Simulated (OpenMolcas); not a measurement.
# Ir⁴⁺ among point charges: CASSCF and CASPT2 levels and susceptibility

How does a field of 6 point charges split the states of Ir⁴⁺, and what χT follows?

Method: state-averaged CASSCF and CASPT2, spin-orbit coupling by RASSI with atomic mean-field integrals. Code: OpenMolcas 26.06.

**1. What is computed**

```
Species                           : Ir⁴⁺ (iridium, Z = 77, 73 electrons)
Basis                             : ANO-RCC-VDZP [7s6p4d2f], 59 functions
Scalar Hamiltonian                : DKH2, point nucleus
Inactive shells                   : 1s 2s 2p 3s 3p 3d 4s 4p 4d 4f 5s 5p
Active space                      : 5 electrons in 5 orbitals (5d)
Some configurations of this space : 5d⁵
Orbitals                          : optimised for each spin and parity, averaged over all roots
```

Outer shells as boxes (Hund's rule):

5d5
```
5d [↑ ][↑ ][↑ ][↑ ][↑ ]
```

The ion sits among 6 point charges of -1.36 e arranged as a tetragonal octahedron (D4h), 2.12 Å from the ion, with the axial distance 2.353 Å.

Each step is its own input file, run in one work folder so that later steps find the files of earlier ones. Labels, J, g values, rates, χT and fits are worked out afterwards by a script from the matrices that RASSI stores. The input lists half of the charges; inversion (Group=XYZ) makes the rest.

**2. GATEWAY and SEWARD: basis and integrals**

a.inp

```
&GATEWAY
Coord
1

Ir 0.0 0.0 0.0
Basis=ANO-RCC-VDZP
Group=XYZ
NoMove
AngMom=0.0 0.0 0.0
AMFI
XField
3 Angstrom 0
2.120000 0.000000 0.000000 -1.360000
0.000000 2.120000 0.000000 -1.360000
0.000000 0.000000 2.353200 -1.360000
&SEWARD
```

Launch:

```bash
$ OMP_NUM_THREADS=1 MOLCAS_MEM=1689 MOLCAS_PROJECT=a pymolcas a.inp > a.log
```

The log of the run:

```text
Basis set label: IR.ANO-RCC...7S6P4D2F.

      Electronic valence basis set:
      ------------------
      Associated Effective Charge  77.000000 au
      Associated Actual Charge     77.000000 au
      Nuclear Model: Point charge

      Shell  nPrim  nBasis  Cartesian Spherical Contaminant
         s      24       7        X
         p      21       6        X
         d      15       4                 X
         f      11       2                 X
                  Relativistic Douglas-Kroll-Hess integrals:
                    - DKH order of Hamiltonian: 2
                    - DKH order of Properties : 0
                  Atomic mean-field integrals
```

**3. CASSCF: sextets of even parity, 1 root**

a.inp

```
&RASSCF
FileOrb=start.orb
Symmetry=1
Spin=6
nActEl=5 0 0
Inactive=15 19
Ras2=5 0
CIRoot=1 1 1
SDav=1
CIMx=300
Iter=120 100
PrWF=0.3
OrbListing=Nothing
MaxOrb=0
>>> COPY $Project.JobIph JOB001
```

start.orb holds the contracted functions of the basis, ordered by shell, or the orbitals of the step before.

The log of the run, cut to the lines that bear on the results:

```text
[...]
      Number of active orbitals                  5
[...]
      Spin quantum number                      2.5
[...]
      Active orbitals                            5   0
[...]
      Number of CSFs                             1
      Number of root(s) required                 1
[...]
      Convergence after  8 iterations
[...]
      Natural orbitals and occupation numbers for root  1
      sym 1:   1.000000   1.000000   1.000000   1.000000   1.000000
::    RASSCF root number  1 Total energy: -17815.19206068
```

**4. Reference wave functions, quartets of even parity, 24 roots**

a.inp

```
&RASSCF
FileOrb=start.orb
Symmetry=1
Spin=4
nActEl=5 0 0
Inactive=15 19
Ras2=5 0
CIRoot=24 24 1
SDav=24
CIMx=300
Iter=120 100
PrWF=0.3
OrbListing=Nothing
MaxOrb=0
>>> COPY $Project.JobIph JOB002
```

Launch:

```bash
$ OMP_NUM_THREADS=1 MOLCAS_MEM=1689 MOLCAS_PROJECT=a pymolcas a.inp > a.log
```

The log of the run, cut to the lines that bear on the results:

```text
[...]
      Number of active orbitals                  5
[...]
      Spin quantum number                      1.5
[...]
      Active orbitals                            5   0
[...]
      Number of CSFs                            24
      Number of root(s) required                24
[...]
      Convergence after  7 iterations
[...]
      Natural orbitals and occupation numbers for root  1
      sym 1:   1.848551   1.000000   1.000000   1.000000   0.151449
      Natural orbitals and occupation numbers for root  2
      sym 1:   1.045566   1.674822   0.887086   1.070810   0.321716
      Natural orbitals and occupation numbers for root  3
      sym 1:   1.045566   1.070810   0.321716   1.674822   0.887086
::    RASSCF root number  1 Total energy: -17815.07919583
::    RASSCF root number  2 Total energy: -17815.07699886
::    RASSCF root number  3 Total energy: -17815.07699886
[...]
::    RASSCF root number 21 Total energy: -17814.98117267
::    RASSCF root number 22 Total energy: -17814.97493215
::    RASSCF root number 23 Total energy: -17814.97006583
::    RASSCF root number 24 Total energy: -17814.97006583
```

**5. CASSCF: doublets of even parity, 75 roots**

a.inp

```
&RASSCF
FileOrb=start.orb
Symmetry=1
Spin=2
nActEl=5 0 0
Inactive=15 19
Ras2=5 0
CIRoot=75 75 1
SDav=75
CIMx=300
Iter=120 100
PrWF=0.3
OrbListing=Nothing
MaxOrb=0
>>> COPY $Project.JobIph JOB003
```

The log of the run, cut to the lines that bear on the results:

```text
[...]
      Number of active orbitals                  5
[...]
      Spin quantum number                      0.5
[...]
      Active orbitals                            5   0
[...]
      Number of CSFs                            75
      Number of root(s) required                75
[...]
      Convergence after  7 iterations
[...]
      Natural orbitals and occupation numbers for root  1
      sym 1:   1.064020   0.171341   0.232340   1.766149   1.766149
      Natural orbitals and occupation numbers for root  2
      sym 1:   1.631417   0.419446   0.188387   1.618893   1.141858
      Natural orbitals and occupation numbers for root  3
      sym 1:   1.631417   0.419446   0.188387   1.141858   1.618893
::    RASSCF root number  1 Total energy: -17815.02993665
::    RASSCF root number  2 Total energy: -17815.02648098
::    RASSCF root number  3 Total energy: -17815.02648098
[...]
::    RASSCF root number 27 Total energy: -17814.97352390
::    RASSCF root number 28 Total energy: -17814.97342127
::    RASSCF root number 29 Total energy: -17814.97336896
::    RASSCF root number 30 Total energy: -17814.97063954
```

**6. RASSI: spin-orbit coupling between the states**

a.inp

```
&RASSI
NrOfJobIphs=3 1 24 75
1
1 2 3 4 5 6 7 8 9 10 11 12 13 14 15 16 17 18 19 20 21 22 23 24
1 2 3 4 5 6 7 8 9 10 11 12 13 14 15 16 17 18 19 20 21 22 23 24 25 26 27
28 29 30 31 32 33 34 35 36 37 38 39 40 41 42 43 44 45 46 47 48 49 50 51
52 53 54 55 56 57 58 59 60 61 62 63 64 65 66 67 68 69 70 71 72 73 74 75
IphNames
JOB001
JOB002
JOB003
EJob
SpinOrbit
DIPRint=1.0
SOCoupling=1000.0
Subsets=2
Property=9
'ANGMOM' 1 'ANGMOM' 2 'ANGMOM' 3 'MLTPL  1' 1 'MLTPL  1' 2 'MLTPL  1' 3
'AMFI' 1 'AMFI' 2 'AMFI' 3
SOProperty=3
'ANGMOM' 1 'ANGMOM' 2 'ANGMOM' 3
```

The log of the run:

```text
SPIN-FREE ENERGIES:
  (Shifted by EMIN (a.u.) =     -17815.1920606821)

 SF State       Relative EMIN(au)   Rel lowest level(eV)    D:o, cm**(-1)      L_eff

     1             0.0000000000        0.0000000000              0.0000         0.0
     2             0.1128648560        3.0712091904          24770.9727         3.4
     3             0.1150618205        3.1309916395          25253.1506         3.5
     4             0.1150618205        3.1309916395          25253.1506         3.5
     5             0.1232257630        3.3531438313          27044.9289         3.9
     6             0.1232257630        3.3531438313          27044.9289         3.9
     7             0.1254945633        3.4148810335          27542.8730         4.0
     8             0.1262672699        3.4359074514          27712.4625         4.0
     9             0.1265172409        3.4427095082          27767.3248         4.0
    10             0.1274847098        3.4690356791          27979.6597         4.0
    11             0.1458276773        3.9681732527          32005.4757         2.3
    12             0.1458276773        3.9681732527          32005.4757         2.3
    13             0.1542448668        4.1972166476          33852.8353         2.0
    14             0.1547934189        4.2121435096          33973.2285         2.1
    15             0.1569086974        4.2697031694          34437.4785         2.0
    16             0.1602146251        4.3596620471          35163.0458         2.1
    17             0.1602771021        4.3613621318          35176.7579         1.9
    18             0.1602771021        4.3613621318          35176.7579         1.9
    26             0.1621240346        4.4116197260          35582.1127         5.2
    27             0.1655797046        4.5056532951          36340.5446         5.4
    28             0.1655797046        4.5056532951          36340.5446         5.4
    29             0.1723564233        4.6900572053          37827.8625         5.7
    30             0.1723910987        4.6910007711          37835.4728         5.5
    31             0.1741336423        4.7384177997          38217.9170         5.7
    32             0.1741336423        4.7384177997          38217.9170         5.7
    33             0.1743850735        4.7452595917          38273.0997         5.5
    34             0.1773016657        4.8246241077          38913.2177         5.8
    35             0.1773016657        4.8246241077          38913.2177         5.8
    36             0.1783184631        4.8522925732          39136.3789         5.9
    37             0.1786170725        4.8604181488          39201.9161         5.9
    38             0.1819095076        4.9500098722          39924.5221         6.0
    39             0.1920681313        5.2264401059          42154.0823         4.2
    40             0.1941991505        5.2844280916          42621.7870         3.7
    41             0.1941991505        5.2844280916          42621.7870         3.7
    42             0.1989614431        5.4140166751          43666.9894         3.2
    43             0.2002323855        5.4486007817          43945.9290         3.1
    44             0.2035227942        5.5381373624          44668.0902         3.7
    45             0.2035227942        5.5381373624          44668.0902         3.7
    46             0.2082966145        5.6680396319          45715.8227         3.5
    47             0.2091204774        5.6904580834          45896.6397         3.8
Eigenvalues of complex Hamiltonian:
   -----------------------------------
  (Shifted by EMIN (a.u.) =     -17815.1920606821)

 SO State       Relative EMIN(au)   Rel lowest level(eV)    D:o, cm**(-1)     J-value

     1            -0.0191193083        0.0000000000              0.0000         2.5
     2            -0.0191193083        0.0000000000              0.0000         2.5
     3            -0.0190874889        0.0008658503              6.9836         2.1
     4            -0.0190874889        0.0008658503              6.9836         2.1
     5            -0.0183261337        0.0215833804            174.0817         1.2
     6            -0.0183261337        0.0215833804            174.0817         1.2
     7             0.0654581737        2.3014705299          18562.6117         2.2
     8             0.0654581737        2.3014705299          18562.6117         2.2
     9             0.0735960469        2.5229133406          20348.6684         2.5
    10             0.0735960469        2.5229133406          20348.6684         2.5
    11             0.0832719583        2.7862083037          22472.2855         1.6
    12             0.0832719583        2.7862083037          22472.2855         1.6
    13             0.0933186451        3.0595925804          24677.2784         3.2
    14             0.0933186451        3.0595925804          24677.2784         3.2
    15             0.0941889929        3.0832759483          24868.2976         2.8
    16             0.0941889929        3.0832759483          24868.2976         2.8
    17             0.0967303883        3.1524308397          25426.0694         2.8
    18             0.0967303883        3.1524308397          25426.0694         2.8
    19             0.0985137689        3.2009590997          25817.4763         3.0
    20             0.0985137689        3.2009590997          25817.4763         3.0
    21             0.1008102295        3.2634489750          26321.4911         2.8
    22             0.1008102295        3.2634489750          26321.4911         2.8
    23             0.1020502603        3.2971919322          26593.6464         3.0
    24             0.1020502603        3.2971919322          26593.6464         3.0
    25             0.1041850763        3.3552832346          27062.1844         3.3
    26             0.1041850763        3.3552832346          27062.1844         3.3
    27             0.1051874175        3.3825583304          27282.1728         4.1
    28             0.1051874175        3.3825583304          27282.1728         4.1
    29             0.1078371976        3.4546625176          27863.7323         3.4
    30             0.1078371976        3.4546625176          27863.7323         3.4
    31             0.1080059357        3.4592541156          27900.7661         3.7
    32             0.1080059357        3.4592541156          27900.7661         3.7
    33             0.1086114448        3.4757308575          28033.6599         4.6
    34             0.1086114448        3.4757308575          28033.6599         4.6
    35             0.1094566699        3.4987306043          28219.1654         3.8
    36             0.1094566699        3.4987306043          28219.1654         3.8
    37             0.1129251447        3.5931126135          28980.4077         3.4
    38             0.1129251447        3.5931126135          28980.4077         3.4
    39             0.1138878968        3.6193104310          29191.7073         4.1
    40             0.1138878968        3.6193104310          29191.7073         4.1
    41             0.1140338234        3.6232812964          29223.7345         3.7
Weights of the five most important spin-orbit-free states for each spin-orbit state.

 SO State  Total energy (au)           Spin-free states, spin, and weights
 -------------------------------------------------------------------------------------------------------
    1        -0.019119       1 2.5  0.8609   16 1.5  0.0437    2 1.5  0.0292   12 1.5  0.0096   11 1.5  0.0096
    2        -0.019119       1 2.5  0.8609   16 1.5  0.0437    2 1.5  0.0292   12 1.5  0.0096   11 1.5  0.0096
    3        -0.019087       1 2.5  0.8588   16 1.5  0.0270    2 1.5  0.0206   18 1.5  0.0178   17 1.5  0.0178
    4        -0.019087       1 2.5  0.8588   16 1.5  0.0270    2 1.5  0.0206   18 1.5  0.0178   17 1.5  0.0178
    5        -0.018326       1 2.5  0.8743   18 1.5  0.0348   17 1.5  0.0348    3 1.5  0.0147    4 1.5  0.0147
    6        -0.018326       1 2.5  0.8743   18 1.5  0.0348   17 1.5  0.0348    3 1.5  0.0147    4 1.5  0.0147
    7         0.065458       4 1.5  0.0929    3 1.5  0.0929    2 1.5  0.0912    1 2.5  0.0613   26 0.5  0.0514
    8         0.065458       4 1.5  0.0929    3 1.5  0.0929    2 1.5  0.0912    1 2.5  0.0613   26 0.5  0.0514
    9         0.073596      12 1.5  0.0873   11 1.5  0.0873    3 1.5  0.0815    4 1.5  0.0815   43 0.5  0.0800
   10         0.073596      12 1.5  0.0873   11 1.5  0.0873    3 1.5  0.0815    4 1.5  0.0815   43 0.5  0.0800
   11         0.083272       2 1.5  0.1713    8 1.5  0.1009   15 1.5  0.0804   42 0.5  0.0765   17 1.5  0.0424
   12         0.083272       2 1.5  0.1713    8 1.5  0.1009   15 1.5  0.0804   42 0.5  0.0765   17 1.5  0.0424
```

These steps: 29 s of run time, 1 thread of Arm Neoverse V1, shared host.

States without spin-orbit coupling:

```csv
state,degeneracy,E (cm-1),free-ion L (%)
6A1,1,0,S (100)
4A2,1,24771,G (73)
4E,2,25253,G (75)
4E,2,27045,G (93)
4B1,1,27543,G (98)
4A1,1,27712,G (100)
4B2,1,27767,G (100)
4A1,1,27980,G (100)
4E,2,32005,D (70)
4A1,1,33853,D (100)
4B1,1,33973,D (95)
4B2,1,34437,D (99)
4A2,1,35163,P (74)
4E,2,35177,P (64)
2B2,1,35582,I (58)
2E,2,36341,I (67)
2A2,1,37828,I (82)
2B1,1,37835,I (80)
2E,2,38218,I (82)
2B2,1,38273,I (80)
2E,2,38913,I (88)
2A1,1,39136,I (92)
2B1,1,39202,I (92)
2A1,1,39925,I (100)
```

With spin-orbit coupling:

```
E (cm-1)  Degeneracy  Label  2S+1               g
     0.0           2   E1/2     6  1.94 5.82 5.82
     7.0           2   E3/2     6  1.68 1.68 5.20
   174.1           2   E3/2     6  1.70 1.70 9.11
   18563           2   E3/2     4  1.92 1.92 2.05
   20349           2   E1/2     4  1.98 3.27 3.27
   22472           2   E3/2     4  1.87 1.87 2.71
   24677           2   E1/2     4  0.05 3.59 3.59
   24868           2   E3/2     4  1.33 1.33 1.60
   25426           2   E3/2     4  1.56 1.56 2.81
   25817           2   E1/2     4  0.03 1.30 1.30
   26321           2   E3/2     4  1.09 1.09 3.95
   26594           2   E1/2     4  0.41 0.60 0.60
   27062           2   E1/2     4  0.34 0.34 1.76
   27282           2   E3/2     4  1.21 2.94 2.94
   27864           2   E3/2     4  0.02 1.22 1.22
   27901           2   E1/2     4  1.37 5.16 5.16
   28034           2   E3/2     4  0.83 5.11 5.11
   28219           2   E1/2     4  0.87 3.45 3.45
   28980           2   E1/2     4  0.96 0.96 3.23
   29192           2   E3/2     4  0.52 0.52 4.64
   29224           2   E1/2     4  2.73 2.96 2.96
   29729           2   E1/2     4  2.63 2.63 4.48
   29832           2   E1/2     4  3.55 3.81 3.81
   29938           2   E3/2     4  0.51 1.49 1.49
```

The table of states holds 24 of 76 computed; the rest, higher up, is left out. Principal g values are given for doublets only; a zero marks a field direction without first-order Zeeman splitting.

Powder χT (cm³ K/mol): 2.94 at 2 K, 3.47 at 5 K, 3.61 at 10 K, 3.64 at 20 K, 3.74 at 50 K, 3.91 at 100 K, 3.99 at 150 K, 4.04 at 200 K, 4.06 at 250 K, 4.08 at 300 K.

Orbitals of the lowest block (energies include the constant potential of the surroundings):

```csv
shell,space,energy (hartree),mean occupation,⟨r²⟩ (bohr²)
1s,inactive,-2805.9814,2.000,0.000388
2s,inactive,-496.4355,2.000,0.00633
2p,inactive,-433.3031,6.000,0.00529
3s,inactive,-118.3481,2.000,0.0413
3p,inactive,-99.4431,6.000,0.0421
3d,inactive,-77.6229,10.000,0.0352
4s,inactive,-26.3305,2.000,0.203
4p,inactive,-19.9848,6.000,0.229
4d,inactive,-11.8371,10.000,0.264
4f,inactive,-2.7763,14.000,0.341
5s,inactive,-3.9599,2.000,1.10
5p,inactive,-2.1763,6.000,1.42
5d,RAS2,,5.000,2.49
```

(Continued in part 2 of 2.)
